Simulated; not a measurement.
# SiP2: one candidate structure

Aim: relax SiP2 from this start, structure listed in a database for this formula (Pbam, No. 55), and see where it ends.

Computed with an electronic-structure code (DFT PBE, scalar-relativistic, plane waves, PAW, unless a step's input says otherwise).

### 1 The structure to begin with

It takes space group Pbam (No. 55, orthorhombic). Conventional cell: a = 10.195 Å, b = 14.984 Å, c = 3.441 Å, α = 90.00°, β = 90.00°, γ = 90.00°. Si (site symmetry m) is surrounded by 4 P at 2.24 to 2.27 Å. Si (site symmetry m) is surrounded by 4 P at 2.25 to 2.33 Å. P (site symmetry m) is surrounded by 3 Si at 2.25 Å. Around P (site symmetry m) lie 2 P at 2.25 Å and 1 Si at 2.27 Å. P (site symmetry m) has 2 P at 2.25 Å and 1 Si at 2.33 Å as nearest neighbours. P (site symmetry m) has 3 Si at 2.24 to 2.26 Å as nearest neighbours.

As a file:

```
Si P
1.0
    10.19463    0.00000    0.00000
     0.00000   14.98397    0.00000
     0.00000    0.00000    3.44068
Si P
8 16
Direct
  0.58877 0.83998 0.00000
  0.41123 0.16002 0.00000
  0.08877 0.66002 0.00000
  0.91123 0.33998 0.00000
  0.80552 0.73216 0.50000
  0.19448 0.26784 0.50000
  0.30552 0.76784 0.50000
  0.69448 0.23216 0.50000
  0.67156 0.70056 0.00000
  0.32844 0.29944 0.00000
  0.17156 0.79944 0.00000
  0.82844 0.20056 0.00000
  0.75948 0.93727 0.00000
  0.24052 0.06273 0.00000
  0.25948 0.56273 0.00000
  0.74052 0.43727 0.00000
  0.87447 0.88018 0.50000
  0.12553 0.11982 0.50000
  0.37447 0.61982 0.50000
  0.62553 0.38018 0.50000
  0.95915 0.62354 0.50000
  0.04085 0.37646 0.50000
  0.45915 0.87646 0.50000
  0.54085 0.12354 0.50000
```

### 2 A first look at the start

Contents of input.yaml:

```yaml
crystal:
  lattice:
    - [10.19462847, 0.0, 0.0]
    - [0.0, 14.98396604, 0.0]
    - [0.0, 0.0, 3.44067778]
  atoms:
    - { symbol: Si, position: [0.58876813, 0.8399762, 0.0] }
    - { symbol: Si, position: [0.41123187, 0.1600238, 0.0] }
    - { symbol: Si, position: [0.08876813, 0.6600238, 0.0] }
    - { symbol: Si, position: [0.91123187, 0.3399762, 0.0] }
    - { symbol: Si, position: [0.80551943, 0.73215532, 0.5] }
    - { symbol: Si, position: [0.19448057, 0.26784468, 0.5] }
    - { symbol: Si, position: [0.30551943, 0.76784468, 0.5] }
    - { symbol: Si, position: [0.69448057, 0.23215532, 0.5] }
    - { symbol: P, position: [0.67155813, 0.7005571, 0.0] }
    - { symbol: P, position: [0.32844187, 0.2994429, 0.0] }
    - { symbol: P, position: [0.17155813, 0.7994429, 0.0] }
    - { symbol: P, position: [0.82844187, 0.2005571, 0.0] }
    - { symbol: P, position: [0.75947576, 0.93726933, 0.0] }
    - { symbol: P, position: [0.24052424, 0.06273067, 0.0] }
    - { symbol: P, position: [0.25947576, 0.56273067, 0.0] }
    - { symbol: P, position: [0.74052424, 0.43726933, 0.0] }
    - { symbol: P, position: [0.87447453, 0.88017858, 0.5] }
    - { symbol: P, position: [0.12552547, 0.11982142, 0.5] }
    - { symbol: P, position: [0.37447453, 0.61982142, 0.5] }
    - { symbol: P, position: [0.62552547, 0.38017858, 0.5] }
    - { symbol: P, position: [0.9591534, 0.62353816, 0.5] }
    - { symbol: P, position: [0.0408466, 0.37646184, 0.5] }
    - { symbol: P, position: [0.4591534, 0.87646184, 0.5] }
    - { symbol: P, position: [0.5408466, 0.12353816, 0.5] }
basis:
  ecutwfc: 420
kpoints:
  mp_grid: { grid: [2, 2, 6] }
hamiltonian:
  xc: pbe
scf:
  occupations: { method: gaussian, width: 0.1 }
  lower_state_search: "off"
output:
  forces: true
  stress: true
  eigenvalues: true
```

Run with:

```console
$ dft run input.yaml --threads 1 --pin off --max-ram 2560MiB --backend cpu --events-out ev --progress --plain --runs-dir out
```

Output:

```text
Warning: RAYON_NUM_THREADS=1 ignored (pool sized by the plan → 1); use --threads N
Engine: dft, x86_64-unknown-linux-gnu
Pseudopotentials: kind: paw
Pseudopotential: Si, paw, valence charge 4, recommended cutoff 420 eV (normal), Si.paw
Pseudopotential: P, paw, valence charge 5, recommended cutoff 420 eV (normal), P.paw
Functional definition: PBE
  parameter kappa = 0.804
  parameter beta = 0.06672455060314922
  exchange = pbe_x(kappa = kappa, mu = beta*pi^2/3)
  correlation = pbe_c(beta = beta)
Crystal: 24 atoms, lattice volume = 525.584 Å³
Basis set: ecut = 420 eV, 10267 PW (Γ), exchange–correlation on 144×216×48 points (8 copies of the dense FFT grid, shifted against one another)
Bands: 80, of which v1, the nominal top of the filled ones, is band 56 counted from 1 (55 counted from 0)
Symmetry: 8 space group operations
Space group: Pbam (ITA 55), of the structure as read, at distance tolerance 8.1e-5 Å
k-points: 16 of 24
Non-local potential: Si, projectors of the file, l = 0: 2, l = 1: 2, l = 2: 2
Non-local potential: P, projectors of the file, l = 0: 2, l = 1: 2, l = 2: 2
PAW form: soft (Blöchl's): semilocal exchange-correlation on the pseudo side does not see the compensation charge
PAW one-centre angular grid: Si, 110 points (default); XC on 64 Gauss nodes
PAW one-centre angular grid: P, 110 points (default); XC on 64 Gauss nodes
Initial density: superposition of atomic densities (neutral atoms: chi_scale 0, normalization atom), corrected by the library's trained network
Initial wavefunctions: pseudopotential atomic-orbital guess
Functional: x = pbe(κ = 0.804, μ = 0.2195149727645171), c = pbe(β = 0.06672455060314922)
SCF iter   1: F=—  HF=-17180.718386 eV  |F-HF|=—  |Δ(HF+E_count)|=         —  Δρ=2.01e-3  dr2=3.22e-2  ethr=1.77e-3  ⟨swp⟩=10.8  Hψ=8286  notcnv=0
preconditioner: auto → Resta (q_TF=auto, 2.109 Å⁻¹)  ε∞=4.9  [insulator: Δε(μ)=1.321 eV  Ē_g=8.731 eV  σ=0.100 eV  W_gap=1.00  n_scr=86 (ndim 8)  ℏωp=17.1 eV  f_vac=0.028  D(μ)=0.00/eV (n_scr^D=0)  ε∞_Penn≈4.9]
SCF iter   2: F=—  HF=-17180.718383 eV  |F-HF|=—  |Δ(HF+E_count)|=   3.47e-6  Δρ=1.09e-3  dr2=7.45e-3  ethr=2.88e-5  ⟨swp⟩=2.2  Hψ=2269  notcnv=0
SCF iter   3: F=—  HF=-17180.720023 eV  |F-HF|=—  |Δ(HF+E_count)|=   1.64e-3  Δρ=2.87e-4  dr2=1.14e-3  ethr=6.65e-6  ⟨swp⟩=2.5  Hψ=1775  notcnv=0
automatic band count: iteration 3 solves 66 bands in place of 80: the levels show a gap, and the empty bands left out lie too high to hold charge; the band table lists the bands solved (type scf.n_extra_bands for more)
SCF iter   4: F=—  HF=-17180.720336 eV  |F-HF|=—  |Δ(HF+E_count)|=   3.12e-4  Δρ=1.06e-4  dr2=1.52e-4  ethr=1.02e-6  ⟨swp⟩=2.3  Hψ=1686  notcnv=0
SCF iter   5: F=—  HF=-17180.720432 eV  |F-HF|=—  |Δ(HF+E_count)|=   9.68e-5  Δρ=3.57e-5  dr2=1.95e-5  ethr=1.35e-7  ⟨swp⟩=2.2  Hψ=1702  notcnv=0
SCF iter   6: F=—  HF=-17180.720571 eV  |F-HF|=—  |Δ(HF+E_count)|=   1.39e-4  Δρ=1.03e-5  dr2=1.01e-6  ethr=1.74e-8  ⟨swp⟩=2.6  Hψ=2154  notcnv=0
SCF iter   7: F=—  HF=-17180.720572 eV  |F-HF|=—  |Δ(HF+E_count)|=   7.39e-7  Δρ=3.56e-6  dr2=1.75e-7  ethr=9.01e-10  ⟨swp⟩=2.3  Hψ=1952  notcnv=0
SCF iter   8: F=-17180.720572 eV  HF=-17180.720572 eV  |F-HF|=4.56e-9  |Δ(HF+E_count)|=   5.48e-8  Δρ=1.37e-6  dr2=2.66e-8  ethr=8.93e-11  ⟨swp⟩=13.8  Hψ=5481  notcnv=0
SCF 1 converged in 8 iterations: F = -17180.720572 eV  dr2 = 2.66e-8
SCF converged after 8 iterations
Free energy (F): -17180.720572 eV
Harris-Foulkes:  -17180.720572 eV  (|F-HF|=4.56e-9)
Internal energy: -17180.720572 eV  (E = F + TS)
E sigma→0 (E₀):  -17180.720572 eV
Fermi energy:    5.546303 eV
--- Per-component energies (eV) ---
  E_band       = -55.027503
  E_kinetic    = 1450.568023
  E_local      = -2160.600608  (includes V_loc(G=0)·N_el)
  E_nonlocal   = 750.644294
  E_hartree    = 695.166407
  E_xc         = -1425.268786
  E_vxc        = -1345.436580  (∫ρ·V_xc dr)
  E_paw        = -13211.906089  (= ΣΔE_a)
  E_vpaw       = -140.538156  (= ΣTr[D̂ρ^β])
  E_aug_tail   = 0.000101  (compensation charges beyond the density's cutoff)
  E_ewald      = -3279.323916
  E_smearing   = -0.000000  (= −TS)
  E_closure    = -0.000000  (closes the sum)
  Σ components = -17180.720572   (vs F -17180.720572, Δ=0.00e0)
--- Forces (eV/Å), atoms counted from 1 ---
  atom   1  Si     0.11000789    -0.08182593     0.00000000
  atom   2  Si    -0.11000789     0.08182593    -0.00000000
  atom   3  Si     0.11000789     0.08182593     0.00000000
  atom   4  Si    -0.11000789    -0.08182593    -0.00000000
  atom   5  Si     0.06184383     0.16803286     0.00000000
  atom   6  Si    -0.06184383    -0.16803286    -0.00000000
  atom   7  Si     0.06184383    -0.16803286     0.00000000
  atom   8  Si    -0.06184383     0.16803286    -0.00000000
  atom   9  P     -0.19358838    -0.30784188    -0.00000000
  atom  10  P      0.19358838     0.30784188     0.00000000
  atom  11  P     -0.19358838     0.30784188    -0.00000000
  atom  12  P      0.19358838    -0.30784188     0.00000000
  atom  13  P     -0.09569706     0.26593960     0.00000000
  atom  14  P      0.09569706    -0.26593960    -0.00000000
  atom  15  P     -0.09569706    -0.26593960     0.00000000
  atom  16  P      0.09569706     0.26593960    -0.00000000
  atom  17  P      0.23318171    -0.05384646     0.00000000
  atom  18  P     -0.23318171     0.05384646    -0.00000000
  atom  19  P      0.23318171     0.05384646     0.00000000
  atom  20  P     -0.23318171    -0.05384646    -0.00000000
  atom  21  P     -0.11271597    -0.25700527    -0.00000000
  atom  22  P      0.11271597     0.25700527     0.00000000
  atom  23  P     -0.11271597     0.25700527     0.00000000
  atom  24  P      0.11271597    -0.25700527    -0.00000000
  max |Σ_I F_I| component: 8.33e-17 eV/Å
--- Stress (GPa, compression-positive) ---
        1.730926      -0.000000      -0.000000
       -0.000000       1.946827      -0.000000
       -0.000000      -0.000000       1.820256
  P = ⅓ Tr σ = 1.8327 GPa (18.327 kbar)
--- Band table (eV; the first three rows and the last of 16) ---
  k-point 0: bands = ["-8.8067", "-8.7456", "-8.4569", "-8.4432", "-7.3119", "-7.2779", "-7.2669", "-7.1908", "-6.8715", "-6.8285", "-5.9447", "-5.8423", "-3.5214", "-3.4423", "-2.8885", "-2.7122", "-1.7617", "-1.6522", "-1.5982", "-1.4559", "-0.6862", "-0.5219", "-0.3548", "-0.1749", "1.0991", "1.3045", "1.3620", "1.5028", "2.0295", "2.0704", "2.2334", "2.2462", "2.3576", "2.4548", "2.6323", "3.0939", "3.1139", "3.1144", "3.1161", "3.2327", "3.3085", "3.3548", "3.5351", "3.5547", "3.5741", "3.6881", "3.7365", "3.8563", "3.9376", "4.0251", "4.2005", "4.2451", "4.3763", "4.5047", "4.6348", "4.8582", "6.2796", "6.2987", "6.3420", "6.3949", "7.1987", "7.3555", "7.5249", "7.5701", "7.7146", "8.0300"]
  k-point 1: bands = ["-8.5021", "-8.4416", "-8.1534", "-8.1407", "-7.0180", "-7.0001", "-6.9737", "-6.9132", "-6.5929", "-6.5500", "-5.6838", "-5.5844", "-3.6044", "-3.5536", "-3.0038", "-2.8844", "-1.6727", "-1.5442", "-1.4960", "-1.4517", "-0.5969", "-0.4323", "-0.3109", "-0.1688", "0.5565", "0.5853", "0.6901", "0.6904", "1.2212", "1.3348", "1.3712", "1.4476", "1.6405", "1.7945", "1.9508", "1.9548", "1.9931", "2.2728", "2.3090", "2.3314", "2.6613", "2.8628", "2.9426", "3.2036", "3.5303", "3.5418", "3.6260", "3.7588", "3.8349", "3.9379", "4.1007", "4.2348", "4.3392", "4.3859", "4.4447", "4.6577", "7.1627", "7.4318", "7.5591", "7.6288", "7.7464", "7.9879", "8.0904", "8.1212", "8.1839", "8.2481"]
  k-point 2: bands = ["-7.6083", "-7.5500", "-7.2668", "-7.2586", "-6.2458", "-6.1736", "-6.1618", "-6.1341", "-5.8432", "-5.8001", "-5.1130", "-5.0402", "-4.4123", "-4.3851", "-3.9795", "-3.9763", "-2.1079", "-2.0944", "-1.9873", "-1.9523", "-1.4944", "-1.4538", "-0.9494", "-0.8221", "-0.1283", "-0.1042", "-0.0669", "0.1224", "0.3924", "0.6395", "0.6828", "0.7089", "1.2007", "1.2121", "1.3277", "1.3381", "2.0197", "2.0425", "2.0543", "2.1874", "2.3934", "2.5160", "2.7313", "2.7691", "2.8665", "3.0328", "3.1772", "3.4375", "3.5481", "3.6799", "3.9686", "3.9710", "3.9884", "4.1896", "4.2383", "4.2518", "6.4567", "6.6663", "6.8389", "7.1894", "7.1915", "7.2140", "7.6707", "7.7998", "7.8336", "7.9317"]
  k-point 15: bands = ["-6.2025", "-6.2025", "-6.1911", "-6.1911", "-5.9895", "-5.9895", "-5.9648", "-5.9648", "-5.1887", "-5.1887", "-5.1589", "-5.1589", "-5.0001", "-5.0001", "-4.9928", "-4.9928", "-2.4969", "-2.4969", "-2.4625", "-2.4625", "-2.4550", "-2.4550", "-2.4311", "-2.4311", "0.4012", "0.4012", "0.4196", "0.4196", "0.7819", "0.7819", "0.8821", "0.8821", "1.5230", "1.5230", "1.5348", "1.5348", "1.5568", "1.5568", "1.7726", "1.7726", "2.0792", "2.0792", "2.1581", "2.1581", "2.8598", "2.8598", "3.0064", "3.0064", "3.4755", "3.4755", "3.8207", "3.8207", "4.1182", "4.1182", "4.1499", "4.1499", "6.7788", "6.7788", "6.8242", "6.8242", "7.0466", "7.0466", "7.1236", "7.1236", "7.5719", "7.5719"]
```

Wall time 61 s (1 thread of Intel Xeon Platinum 8259CL at 2.50GHz (Skylake/Cascade Lake), shared host); peak memory 1 GiB.

From the probe: pressure 1.8 GPa, largest force 0.36 eV/Å, gap on this mesh 1.32 eV. The gap decides the next run's mesh: 4×2×8 points and a smearing of 0.02 eV.

(Part 1 of 3 ends here.)
